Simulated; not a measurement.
# Taking charge from the 5p level of Xe in fractions

Aim: follow energy and eigenvalue as charge leaves the 5p level of Xe bit by bit, and test Janak's theorem, Slater's transition state and the straight-line condition.

Program: a radial shooting solver on a logarithmic mesh, Libxc functionals. Level of theory: scalar-relativistic Kohn-Sham, SCAN, spin-unpolarised, spherical densities, finite nucleus. These are calculated values, not measurements, unless marked.

## 1. The system

```
element            : xenon (Z = 54)
charge             : 0
electrons          : 54
configuration      : [Xe]
nuclear rms radius : 4.7859 fm
```

The outer shells:

Xe
```
[Kr] core
4d [↑↓][↑↓][↑↓][↑↓][↑↓]
5s [↑↓]
5p [↑↓][↑↓][↑↓]
```

## 2. Start: [Xe]

Input:

```text
Z 54
configuration [Xe]
relativity scalar-relativistic
functional scan,scan
spin unpolarised
nucleus finite rms 4.7859 fm
c 137.035999084
```

## 3. 0.25 electron removed from 5p

Changes since step 2:

```diff
@@ -1,3 +1,3 @@
 Z 54
-configuration [Xe]
+configuration [Kr] 4d10 5s2 5p5.75
 relativity scalar-relativistic
```

## 4. 0.5 electron removed from 5p

Input:

```text
Z 54
configuration [Kr] 4d10 5s2 5p5.5
relativity scalar-relativistic
functional scan,scan
spin unpolarised
nucleus finite rms 4.7859 fm
c 137.035999084
```

## 5. 0.75 electron removed from 5p

Input:

```text
Z 54
configuration [Kr] 4d10 5s2 5p5.25
relativity scalar-relativistic
functional scan,scan
spin unpolarised
nucleus finite rms 4.7859 fm
c 137.035999084
```

## 6. 1 electron removed from 5p

Input:

```text
Z 54
configuration [Kr] 4d10 5s2 5p5
relativity scalar-relativistic
functional scan,scan
spin unpolarised
nucleus finite rms 4.7859 fm
c 137.035999084
```

**Question.** What will these runs give? Wanted: for each run, removed; E − E(0); eigenvalue; E minus straight line.

The runs gave:

| removed (e) | E − E(0) (eV) | eigenvalue (eV) | E minus straight line (eV) |
| --- | --- | --- | --- |
| 0 | 0.000 | -8.576 | 0.000 |
| 0.25 | 2.389 | -10.681 | -0.827 |
| 0.5 | 5.311 | -12.849 | -1.120 |
| 0.75 | 8.825 | -15.073 | -0.822 |
| 1 | 12.862 | -17.351 | 0.000 |

In words: Removing the whole electron costs 12.862 eV, against 8.576 eV from minus the starting eigenvalue. Slater's transition state, half an electron removed, gives 12.849 eV. The trapezoid integral of minus the eigenvalue gives 12.892 eV over the range, against 12.862 eV from the energies (Janak's theorem; approximate here, since the scalar-relativistic density holds large components alone). The eigenvalue moves by 8.77 eV per electron. E bends below the straight line by 1.12 eV at 0.5 electron removed: the delocalisation error of the functional. NIST lists 12.130 eV (measured) for the ionisation energy of Xe.

**Sources of the measured values.**

From NIST: ionisation energy of Xe 12.1298 eV.

Timing: 5 timed runs behind this took 0.15 to 0.16 s of wall time each (median 0.16 s), on one thread (processor not recorded).
